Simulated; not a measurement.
# Si: a line through an energy map

How does the energy of Si (P6_3/mmc, No. 194; 4 atoms in the cell) vary with shift of Si1 along [0 0 1], at c/a of the conventional cell at fixed volume = 1.610?

Computed with an electronic-structure code (DFT PBE, scalar-relativistic, plane waves, PAW, unless a step's input says otherwise).

72 further runs of the same task are left out: 72 set aside as unsound or not needed. Runs told in other sessions of the task aren't counted.

## 1. The structure to begin with

Symmetry: P6_3/mmc, No. 194, hexagonal system. The conventional cell has a = 3.851 Å, b = 3.851 Å, c = 6.365 Å, α = 90.00°, β = 90.00°, γ = 120.00°. Around Si (site symmetry 3m) lie 4 Si at 2.36 to 2.38 Å.

As a file:

```
Si
1.0
     3.85108    0.00000    0.00000
    -1.92554    3.33514    0.00000
     0.00000    0.00000    6.36468
Si
4
Cartesian
  0.0000 2.2234 0.4005
  1.9255 1.1117 3.5829
  0.0000 2.2234 2.7818
  1.9255 1.1117 5.9641
```

It goes back to an entry of the Materials Project, which need not be the stable form.

This cell was relaxed beforehand with the same method: volume 20.44 Å³/atom, gap on the mesh 0.45 eV.

## 2. Plan of the line

Atoms count from 1 in the order of the input.

The energy is mapped over a free internal coordinate and the cell.

- shift of Si1 along [0 0 1], its symmetry partners moved as symmetry demands (measured in the relaxed cell): 11 values from −0.15 to 0.15 Å
- c/a of the conventional cell at fixed volume: 11 values from 1.438 to 1.868

Nothing else is relaxed (all other coordinates fixed). Energies count from the relaxed crystal. Points are written as (first, second).

## 3. Grid point (−0.15 Å, 1.610)

Contents of input.yaml:

```yaml
crystal:
  lattice:
    - [3.8850721999, 0.0, 0.0]
    - [-1.9425361, 3.3645712207, 0.0]
    - [0.0, 0.0, 6.2538007202]
  atoms:
    - { symbol: Si, position: [0.3333333333, 0.6666666667, 0.0393645135] }
    - { symbol: Si, position: [0.6666666667, 0.3333333333, 0.5393645135] }
    - { symbol: Si, position: [0.3333333333, 0.6666666667, 0.4606354865] }
    - { symbol: Si, position: [0.6666666667, 0.3333333333, 0.9606354865] }
basis:
  ecutwfc: 420
kpoints:
  mp_grid: { grid: [12, 12, 6] }
hamiltonian:
  xc: pbe
  pseudopotentials: { kind: paw, paw: { folder: soft_1 } }
scf:
  occupations: { method: gaussian, width: 0.05 }
output:
  forces: true
  stress: true
  eigenvalues: true
```

Started as:

```console
$ dft run input.yaml --threads 2 --pin off --max-ram 4096MiB --backend cpu --events-out ev --progress --plain --runs-dir out
```

Output (excerpt; [...] marks lines left out):

```text
Warning: RAYON_NUM_THREADS=2 ignored (pool sized by the plan → 2); use --threads N
[...]
Pseudopotentials: kind: paw
Pseudopotential: Si, paw, valence charge 4, recommended cutoff 420 eV (normal), <dir>
Functional definition: PBE
[...]
Crystal: 4 atoms, lattice volume = 81.747 Å³
Basis set: ecut = 420 eV, 1629 PW (Γ), exchange–correlation on 54×54×90 points (8 copies of the dense FFT grid, shifted against one another)
Bands: 12, of which v1, the nominal top of the filled ones, is band 8 counted from 1 (7 counted from 0)
Symmetry: 24 space group operations
Space group: P63/mmc (ITA 194), of the structure as read, at distance tolerance 4.3e-5 Å
k-points: 76 of 864
[...]
SCF iter   1: F=—  HF=-2542.838432 eV  |F-HF|=—  |Δ(HF+E_count)|=         —  Δρ=4.47e-2  dr2=1.46e0  ethr=3.10e-3  ⟨swp⟩=7.3  Hψ=7288  notcnv=0
[...]
SCF iter   6: F=-2542.499152 eV  HF=-2542.499152 eV  |F-HF|=6.87e-9  |Δ(HF+E_count)|=   6.75e-7  Δρ=5.53e-6  dr2=2.84e-8  ethr=6.25e-10  ⟨swp⟩=7.4  Hψ=5322  notcnv=0
[...]
SCF converged after 6 iterations
Free energy (F): -2542.499152 eV
[...]
E sigma→0 (E₀):  -2542.498883 eV
Entropy (-TS):   -0.000539 eV (-0.135 meV/atom)
Fermi energy:    6.396610 eV
[...]
--- Forces (eV/Å), atoms counted from 1 ---
  atom   1  Si     0.00000000    -0.00000000     2.02883588
  atom   2  Si    -0.00000000    -0.00000000     2.02883588
  atom   3  Si     0.00000000     0.00000000    -2.02883588
  atom   4  Si    -0.00000000     0.00000000    -2.02883588
[...]
--- Stress (GPa, compression-positive) ---
        3.741698       0.000000      -0.000000
        0.000000       3.741698       0.000000
       -0.000000       0.000000      -4.386236
  P = ⅓ Tr σ = 1.0324 GPa (10.324 kbar)
--- Band table (eV; the first three rows and the last of 76) ---
  k-point 0: bands = ["-5.9050", "-3.9120", "0.0848", "4.2769", "4.2769", "5.5333", "5.5333", "6.4997", "7.5823", "8.2501", "8.2501", "8.2782"]
[...]
```

Wall time 3.9 s (2 threads of Arm Neoverse N1, shared host); peak memory 0.34 GiB.

On the map this point reads 176 meV/atom.

## 4. Point (−0.12 Å, 1.610)

Contents of input.yaml:

```yaml
crystal:
  lattice:
    - [3.8850721999, 0.0, 0.0]
    - [-1.9425361, 3.3645712207, 0.0]
    - [0.0, 0.0, 6.2538007202]
  atoms:
    - { symbol: Si, position: [0.3333333333, 0.6666666667, 0.0440780254] }
    - { symbol: Si, position: [0.6666666667, 0.3333333333, 0.5440780254] }
    - { symbol: Si, position: [0.3333333333, 0.6666666667, 0.4559219746] }
    - { symbol: Si, position: [0.6666666667, 0.3333333333, 0.9559219746] }
basis:
  ecutwfc: 420
kpoints:
  mp_grid: { grid: [12, 12, 6] }
hamiltonian:
  xc: pbe
  pseudopotentials: { kind: paw, paw: { folder: soft_1 } }
scf:
  occupations: { method: gaussian, width: 0.05 }
output:
  forces: true
  stress: true
  eigenvalues: true
```

Started as:

```console
$ dft run input.yaml --threads 2 --pin off --max-ram 4096MiB --backend cpu --events-out ev --progress --plain --runs-dir out
```

Output (excerpt; [...] marks lines left out):

```text
[...]
SCF converged after 6 iterations
Free energy (F): -2542.725925 eV
[...]
E sigma→0 (E₀):  -2542.725658 eV
Entropy (-TS):   -0.000535 eV (-0.134 meV/atom)
Fermi energy:    6.443766 eV
[...]
--- Forces (eV/Å), atoms counted from 1 ---
  atom   1  Si     0.00000000    -0.00000000     1.80437415
  atom   2  Si    -0.00000000    -0.00000000     1.80437415
  atom   3  Si     0.00000000     0.00000000    -1.80437415
  atom   4  Si    -0.00000000     0.00000000    -1.80437415
[...]
--- Stress (GPa, compression-positive) ---
        2.769732       0.000000      -0.000000
        0.000000       2.769732       0.000000
       -0.000000       0.000000      -3.569921
  P = ⅓ Tr σ = 0.6565 GPa (6.565 kbar)
--- Band table (eV; the first three rows and the last of 76) ---
  k-point 0: bands = ["-5.8830", "-3.8249", "-0.0788", "4.3467", "4.3467", "5.6592", "5.6592", "6.5787", "7.2478", "8.2472", "8.2472", "8.4117"]
[...]
```

Wall time 4 s (2 threads of Arm Neoverse N1, shared host); peak memory 0.34 GiB.

Energy on the map's scale: 119 meV/atom.

## 5. Point (−0.09 Å, 1.610)

Contents of input.yaml:

```yaml
crystal:
  lattice:
    - [3.8850721999, 0.0, 0.0]
    - [-1.9425361, 3.3645712207, 0.0]
    - [0.0, 0.0, 6.2538007202]
  atoms:
    - { symbol: Si, position: [0.3333333333, 0.6666666667, 0.0487915372] }
    - { symbol: Si, position: [0.6666666667, 0.3333333333, 0.5487915372] }
    - { symbol: Si, position: [0.3333333333, 0.6666666667, 0.4512084628] }
    - { symbol: Si, position: [0.6666666667, 0.3333333333, 0.9512084628] }
basis:
  ecutwfc: 420
kpoints:
  mp_grid: { grid: [12, 12, 6] }
hamiltonian:
  xc: pbe
  pseudopotentials: { kind: paw, paw: { folder: soft_1 } }
scf:
  occupations: { method: gaussian, width: 0.05 }
output:
  forces: true
  stress: true
  eigenvalues: true
```

Started as:

```console
$ dft run input.yaml --threads 2 --pin off --max-ram 4096MiB --backend cpu --events-out ev --progress --plain --runs-dir out
```

Output (excerpt; [...] marks lines left out):

```text
Warning: RAYON_NUM_THREADS=2 ignored (pool sized by the plan → 2); use --threads N
[...]
Pseudopotentials: kind: paw
Pseudopotential: Si, paw, valence charge 4, recommended cutoff 420 eV (normal), <dir>
Functional definition: PBE
[...]
Crystal: 4 atoms, lattice volume = 81.747 Å³
Basis set: ecut = 420 eV, 1629 PW (Γ), exchange–correlation on 54×54×90 points (8 copies of the dense FFT grid, shifted against one another)
Bands: 12, of which v1, the nominal top of the filled ones, is band 8 counted from 1 (7 counted from 0)
Symmetry: 24 space group operations
Space group: P63/mmc (ITA 194), of the structure as read, at distance tolerance 4.3e-5 Å
k-points: 76 of 864
[...]
SCF iter   1: F=—  HF=-2543.258646 eV  |F-HF|=—  |Δ(HF+E_count)|=         —  Δρ=4.48e-2  dr2=1.49e0  ethr=3.10e-3  ⟨swp⟩=7.1  Hψ=7184  notcnv=0
[...]
SCF iter   7: F=-2542.921595 eV  HF=-2542.921595 eV  |F-HF|=1.90e-9  |Δ(HF+E_count)|=  3.37e-10  Δρ=2.38e-6  dr2=4.65e-9  ethr=6.25e-10  ⟨swp⟩=5.8  Hψ=4310  notcnv=0
[...]
SCF converged after 7 iterations
Free energy (F): -2542.921595 eV
[...]
E sigma→0 (E₀):  -2542.921317 eV
Entropy (-TS):   -0.000557 eV (-0.139 meV/atom)
Fermi energy:    6.452499 eV
[...]
--- Forces (eV/Å), atoms counted from 1 ---
  atom   1  Si     0.00000000    -0.00000000     1.50051249
  atom   2  Si    -0.00000000    -0.00000000     1.50051249
  atom   3  Si     0.00000000     0.00000000    -1.50051249
  atom   4  Si    -0.00000000     0.00000000    -1.50051249
[...]
--- Stress (GPa, compression-positive) ---
        1.700204       0.000000      -0.000000
        0.000000       1.700204       0.000000
       -0.000000       0.000000      -2.327531
  P = ⅓ Tr σ = 0.3576 GPa (3.576 kbar)
--- Band table (eV; the first three rows and the last of 76) ---
  k-point 0: bands = ["-5.8616", "-3.7300", "-0.2567", "4.4192", "4.4192", "5.7964", "5.7964", "6.6666", "6.9227", "8.2359", "8.2359", "8.5584"]
[...]
```

It took 4 s on 2 threads of Arm Neoverse N1, shared host; peak memory 0.35 GiB.

On the map this point reads 70 meV/atom.

## 6. Grid point (−0.06 Å, 1.610)

Contents of input.yaml:

```yaml
crystal:
  lattice:
    - [3.8850721999, 0.0, 0.0]
    - [-1.9425361, 3.3645712207, 0.0]
    - [0.0, 0.0, 6.2538007202]
  atoms:
    - { symbol: Si, position: [0.3333333333, 0.6666666667, 0.0535050491] }
    - { symbol: Si, position: [0.6666666667, 0.3333333333, 0.5535050491] }
    - { symbol: Si, position: [0.3333333333, 0.6666666667, 0.4464949509] }
    - { symbol: Si, position: [0.6666666667, 0.3333333333, 0.9464949509] }
basis:
  ecutwfc: 420
kpoints:
  mp_grid: { grid: [12, 12, 6] }
hamiltonian:
  xc: pbe
  pseudopotentials: { kind: paw, paw: { folder: soft_1 } }
scf:
  occupations: { method: gaussian, width: 0.05 }
output:
  forces: true
  stress: true
  eigenvalues: true
  write_density: true
  write_potential: true
  elf: true
  volumetric_format: npy
```

Started as:

```console
$ dft run input.yaml --threads 2 --pin off --max-ram 4096MiB --backend cpu --events-out ev --progress --plain --runs-dir out
```

Output (excerpt; [...] marks lines left out):

```text
[...]
SCF converged after 6 iterations
Free energy (F): -2543.073266 eV
[...]
E sigma→0 (E₀):  -2543.073135 eV
Entropy (-TS):   -0.000261 eV (-0.065 meV/atom)
Fermi energy:    6.455246 eV
[...]
--- Forces (eV/Å), atoms counted from 1 ---
  atom   1  Si     0.00000000    -0.00000000     1.06288752
  atom   2  Si    -0.00000000     0.00000000     1.06288752
  atom   3  Si     0.00000000     0.00000000    -1.06288752
  atom   4  Si    -0.00000000     0.00000000    -1.06288752
[...]
--- Stress (GPa, compression-positive) ---
        0.540523       0.000000      -0.000000
        0.000000       0.540523       0.000000
       -0.000000       0.000000      -0.636186
  P = ⅓ Tr σ = 0.1483 GPa (1.483 kbar)
--- Band table (eV; the first three rows and the last of 76) ---
  k-point 0: bands = ["-5.8447", "-3.6280", "-0.4571", "4.4910", "4.4910", "5.9434", "5.9434", "6.5973", "6.7606", "8.2128", "8.2128", "8.7144"]
[...]
```

Wall time 5.6 s (2 threads of Arm Neoverse N1, shared host); peak memory 0.35 GiB.

Density in a lattice plane of the grid's cell (edges 3.89 and 6.25 Å, at 0.333 of the third edge), which holds Si.

Ten even steps from '0' (0.04 e/Å³) to '9' (0.50 e/Å³):
```
53334577422577
32122466433565
21001246777753
10000135899742
00000125799742
10000135899742
21001246777753
32122466433565
53334577422577
64445688534687
54344567655676
33333344444444
22222222222222
11111100000000
01111000000000
11111100000000
22222222222222
33333344444444
54344567655676
64445688534687
```
Columns run along the first of these edges and rows up along the second, over one cell in 14 and 20 even steps from the bottom left corner. Atoms in the plane (fractional): Si at (0.67, 0.55), Si at (0.67, 0.95).

ELF in the same plane.

Ten even steps from '0' (0.04) to '9' (0.94):
```
86557886444478
64345665333467
42113456677665
20001358999874
10000258999974
20001358999874
42113456677665
64345665333467
86557886444478
87567887433589
86557888534688
65445676555677
43334443333334
23332211000011
12332100000000
23332211000011
43334443333334
65445676555677
86557888534688
87567887433589
```
Columns run along the first of these edges and rows up along the second, over one cell in 14 and 20 even steps from the bottom left corner. Atoms in the plane (fractional): Si at (0.67, 0.55), Si at (0.67, 0.95).

Both are smooth fields of the valence electrons: close to the nuclei they are not physical.

The highest ELF values outside the cores: 0.96 on the Si–Si line, 1.2 Å from Si.

Energy on the map's scale: 32 meV/atom.

## 7. The run at (−0.03 Å, 1.610)

Contents of input.yaml:

```yaml
crystal:
  lattice:
    - [3.8850721999, 0.0, 0.0]
    - [-1.9425361, 3.3645712207, 0.0]
    - [0.0, 0.0, 6.2538007202]
  atoms:
    - { symbol: Si, position: [0.3333333333, 0.6666666667, 0.058218561] }
    - { symbol: Si, position: [0.6666666667, 0.3333333333, 0.558218561] }
    - { symbol: Si, position: [0.3333333333, 0.6666666667, 0.441781439] }
    - { symbol: Si, position: [0.6666666667, 0.3333333333, 0.941781439] }
basis:
  ecutwfc: 420
kpoints:
  mp_grid: { grid: [12, 12, 6] }
hamiltonian:
  xc: pbe
  pseudopotentials: { kind: paw, paw: { folder: soft_1 } }
scf:
  occupations: { method: gaussian, width: 0.05 }
output:
  forces: true
  stress: true
  eigenvalues: true
```

Started as:

```console
$ dft run input.yaml --threads 2 --pin off --max-ram 4096MiB --backend cpu --events-out ev --progress --plain --runs-dir out
```

Output (excerpt; [...] marks lines left out):

```text
Warning: RAYON_NUM_THREADS=2 ignored (pool sized by the plan → 2); use --threads N
[...]
Pseudopotentials: kind: paw
Pseudopotential: Si, paw, valence charge 4, recommended cutoff 420 eV (normal), <dir>
Functional definition: PBE
[...]
Crystal: 4 atoms, lattice volume = 81.747 Å³
Basis set: ecut = 420 eV, 1629 PW (Γ), exchange–correlation on 54×54×90 points (8 copies of the dense FFT grid, shifted against one another)
Bands: 12, of which v1, the nominal top of the filled ones, is band 8 counted from 1 (7 counted from 0)
Symmetry: 24 space group operations
Space group: P63/mmc (ITA 194), of the structure as read, at distance tolerance 4.3e-5 Å
k-points: 76 of 864
[...]
SCF iter   1: F=—  HF=-2543.505045 eV  |F-HF|=—  |Δ(HF+E_count)|=         —  Δρ=4.50e-2  dr2=1.51e0  ethr=3.10e-3  ⟨swp⟩=7.2  Hψ=7222  notcnv=0
[...]
SCF iter   6: F=-2543.165096 eV  HF=-2543.165096 eV  |F-HF|=7.78e-9  |Δ(HF+E_count)|=  6.69e-10  Δρ=8.95e-6  dr2=6.92e-8  ethr=6.25e-10  ⟨swp⟩=7.1  Hψ=5356  notcnv=0
[...]
SCF converged after 6 iterations
Free energy (F): -2543.165096 eV
[...]
E sigma→0 (E₀):  -2543.165096 eV
Entropy (-TS):   -0.000000 eV (-0.000 meV/atom)
Fermi energy:    6.387775 eV
[...]
--- Forces (eV/Å), atoms counted from 1 ---
  atom   1  Si     0.00000000    -0.00000000     0.46454075
  atom   2  Si    -0.00000000    -0.00000000     0.46454075
  atom   3  Si     0.00000000     0.00000000    -0.46454075
  atom   4  Si    -0.00000000     0.00000000    -0.46454075
[...]
--- Stress (GPa, compression-positive) ---
       -0.657506       0.000000      -0.000000
        0.000000      -0.657506       0.000000
       -0.000000       0.000000       1.460351
  P = ⅓ Tr σ = 0.0484 GPa (0.484 kbar)
--- Band table (eV; the first three rows and the last of 76) ---
  k-point 0: bands = ["-5.8351", "-3.5202", "-0.6826", "4.5592", "4.5592", "6.0986", "6.0986", "6.2693", "6.8589", "8.1743", "8.1743", "8.8757"]
[...]
```

Run time: 3.9 s. Hardware: 2 threads of Arm Neoverse N1, shared host; peak memory 0.34 GiB.

Energy on the map's scale: 9 meV/atom.

## 8. Grid point (0.00 Å, 1.610)

Contents of input.yaml:

```yaml
crystal:
  lattice:
    - [3.8850721999, 0.0, 0.0]
    - [-1.9425361, 3.3645712207, 0.0]
    - [0.0, 0.0, 6.2538007202]
  atoms:
    - { symbol: Si, position: [0.3333333333, 0.6666666667, 0.0629320729] }
    - { symbol: Si, position: [0.6666666667, 0.3333333333, 0.5629320729] }
    - { symbol: Si, position: [0.3333333333, 0.6666666667, 0.4370679271] }
    - { symbol: Si, position: [0.6666666667, 0.3333333333, 0.9370679271] }
basis:
  ecutwfc: 420
kpoints:
  mp_grid: { grid: [12, 12, 6] }
hamiltonian:
  xc: pbe
  pseudopotentials: { kind: paw, paw: { folder: soft_1 } }
scf:
  occupations: { method: gaussian, width: 0.05 }
output:
  forces: true
  stress: true
  eigenvalues: true
```

Started as:

```console
$ dft run input.yaml --threads 2 --pin off --max-ram 4096MiB --backend cpu --events-out ev --progress --plain --runs-dir out
```

Output (excerpt; [...] marks lines left out):

```text
[...]
SCF converged after 6 iterations
Free energy (F): -2543.176873 eV
[...]
E sigma→0 (E₀):  -2543.176873 eV
Fermi energy:    6.425629 eV
[...]
--- Forces (eV/Å), atoms counted from 1 ---
  atom   1  Si     0.00000000     0.00000000    -0.28810281
  atom   2  Si    -0.00000000    -0.00000000    -0.28810281
  atom   3  Si     0.00000000     0.00000000     0.28810281
  atom   4  Si    -0.00000000    -0.00000000     0.28810281
[...]
--- Stress (GPa, compression-positive) ---
       -1.843535       0.000000      -0.000000
        0.000000      -1.843535       0.000000
       -0.000000       0.000000       4.043691
  P = ⅓ Tr σ = 0.1189 GPa (1.189 kbar)
--- Band table (eV; the first three rows and the last of 76) ---
  k-point 0: bands = ["-5.8340", "-3.4077", "-0.9296", "4.6212", "4.6212", "5.9432", "6.2603", "6.2603", "6.9605", "8.1174", "8.1174", "9.0354"]
[...]
```

Run time: 4 s. Hardware: 2 threads of Arm Neoverse N1, shared host; peak memory 0.34 GiB.

That is 7 meV/atom from the zero.

## 9. Grid point (0.03 Å, 1.610)

Contents of input.yaml:

```yaml
crystal:
  lattice:
    - [3.8850721999, 0.0, 0.0]
    - [-1.9425361, 3.3645712207, 0.0]
    - [0.0, 0.0, 6.2538007202]
  atoms:
    - { symbol: Si, position: [0.3333333333, 0.6666666667, 0.0676455848] }
    - { symbol: Si, position: [0.6666666667, 0.3333333333, 0.5676455848] }
    - { symbol: Si, position: [0.3333333333, 0.6666666667, 0.4323544152] }
    - { symbol: Si, position: [0.6666666667, 0.3333333333, 0.9323544152] }
basis:
  ecutwfc: 420
kpoints:
  mp_grid: { grid: [12, 12, 6] }
hamiltonian:
  xc: pbe
  pseudopotentials: { kind: paw, paw: { folder: soft_1 } }
scf:
  occupations: { method: gaussian, width: 0.05 }
output:
  forces: true
  stress: true
  eigenvalues: true
```

Started as:

```console
$ dft run input.yaml --threads 2 --pin off --max-ram 4096MiB --backend cpu --events-out ev --progress --plain --runs-dir out
```

Output (excerpt; [...] marks lines left out):

```text
[...]
SCF converged after 7 iterations
Free energy (F): -2543.091518 eV
[...]
E sigma→0 (E₀):  -2543.091518 eV
Entropy (-TS):   -0.000000 eV (-0.000 meV/atom)
Fermi energy:    6.546351 eV
[...]
--- Forces (eV/Å), atoms counted from 1 ---
  atom   1  Si     0.00000000     0.00000000    -1.18433756
  atom   2  Si    -0.00000000     0.00000000    -1.18433756
  atom   3  Si     0.00000000    -0.00000000     1.18433756
  atom   4  Si    -0.00000000    -0.00000000     1.18433756
[...]
--- Stress (GPa, compression-positive) ---
       -2.981732       0.000000      -0.000000
        0.000000      -2.981732       0.000000
       -0.000000       0.000000       7.278341
  P = ⅓ Tr σ = 0.4383 GPa (4.383 kbar)
--- Band table (eV; the first three rows and the last of 76) ---
  k-point 0: bands = ["-5.8418", "-3.2916", "-1.1926", "4.6756", "4.6756", "5.6249", "6.4275", "6.4275", "7.0645", "8.0406", "8.0406", "9.1749"]
[...]
```

Wall time 4.3 s (2 threads of Arm Neoverse N1, shared host); peak memory 0.34 GiB.

Energy on the map's scale: 28 meV/atom.

## 10. The run at (0.06 Å, 1.610)

Contents of input.yaml:

```yaml
crystal:
  lattice:
    - [3.8850721999, 0.0, 0.0]
    - [-1.9425361, 3.3645712207, 0.0]
    - [0.0, 0.0, 6.2538007202]
  atoms:
    - { symbol: Si, position: [0.3333333333, 0.6666666667, 0.0723590967] }
    - { symbol: Si, position: [0.6666666667, 0.3333333333, 0.5723590967] }
    - { symbol: Si, position: [0.3333333333, 0.6666666667, 0.4276409033] }
    - { symbol: Si, position: [0.6666666667, 0.3333333333, 0.9276409033] }
basis:
  ecutwfc: 420
kpoints:
  mp_grid: { grid: [12, 12, 6] }
hamiltonian:
  xc: pbe
  pseudopotentials: { kind: paw, paw: { folder: soft_1 } }
scf:
  occupations: { method: gaussian, width: 0.05 }
output:
  forces: true
  stress: true
  eigenvalues: true
```

Started as:

```console
$ dft run input.yaml --threads 2 --pin off --max-ram 4096MiB --backend cpu --events-out ev --progress --plain --runs-dir out
```

Output (excerpt; [...] marks lines left out):

```text
Warning: RAYON_NUM_THREADS=2 ignored (pool sized by the plan → 2); use --threads N
[...]
Pseudopotentials: kind: paw
Pseudopotential: Si, paw, valence charge 4, recommended cutoff 420 eV (normal), <dir>
Functional definition: PBE
[...]
Crystal: 4 atoms, lattice volume = 81.747 Å³
Basis set: ecut = 420 eV, 1629 PW (Γ), exchange–correlation on 54×54×90 points (8 copies of the dense FFT grid, shifted against one another)
Bands: 12, of which v1, the nominal top of the filled ones, is band 8 counted from 1 (7 counted from 0)
Symmetry: 24 space group operations
Space group: P63/mmc (ITA 194), of the structure as read, at distance tolerance 4.3e-5 Å
k-points: 76 of 864
[...]
SCF iter   1: F=—  HF=-2543.245583 eV  |F-HF|=—  |Δ(HF+E_count)|=         —  Δρ=4.54e-2  dr2=1.54e0  ethr=3.10e-3  ⟨swp⟩=7.0  Hψ=7194  notcnv=0
[...]
SCF iter   7: F=-2542.891582 eV  HF=-2542.891582 eV  |F-HF|=1.96e-9  |Δ(HF+E_count)|=   4.00e-8  Δρ=1.26e-6  dr2=1.28e-9  ethr=6.25e-10  ⟨swp⟩=4.1  Hψ=3049  notcnv=0
[...]
SCF converged after 7 iterations
Free energy (F): -2542.891582 eV
[...]
E sigma→0 (E₀):  -2542.891570 eV
Entropy (-TS):   -0.000024 eV (-0.006 meV/atom)
Fermi energy:    6.664361 eV
[...]
--- Forces (eV/Å), atoms counted from 1 ---
  atom   1  Si     0.00000000     0.00000000    -2.23327078
  atom   2  Si    -0.00000000     0.00000000    -2.23327078
  atom   3  Si     0.00000000    -0.00000000     2.23327078
  atom   4  Si    -0.00000000    -0.00000000     2.23327078
[...]
--- Stress (GPa, compression-positive) ---
       -4.038235       0.000000      -0.000000
        0.000000      -4.038235       0.000000
       -0.000000       0.000000      11.303239
  P = ⅓ Tr σ = 1.0756 GPa (10.756 kbar)
--- Band table (eV; the first three rows and the last of 76) ---
  k-point 0: bands = ["-5.8600", "-3.1736", "-1.4687", "4.7197", "4.7197", "5.3171", "6.5983", "6.5983", "7.1691", "7.9418", "7.9418", "9.2519"]
[...]
```

Run time: 4.6 s. Hardware: 2 threads of Arm Neoverse N1, shared host; peak memory 0.34 GiB.

Energy on the map's scale: 78 meV/atom.

(Continued in part 2 of 2.)
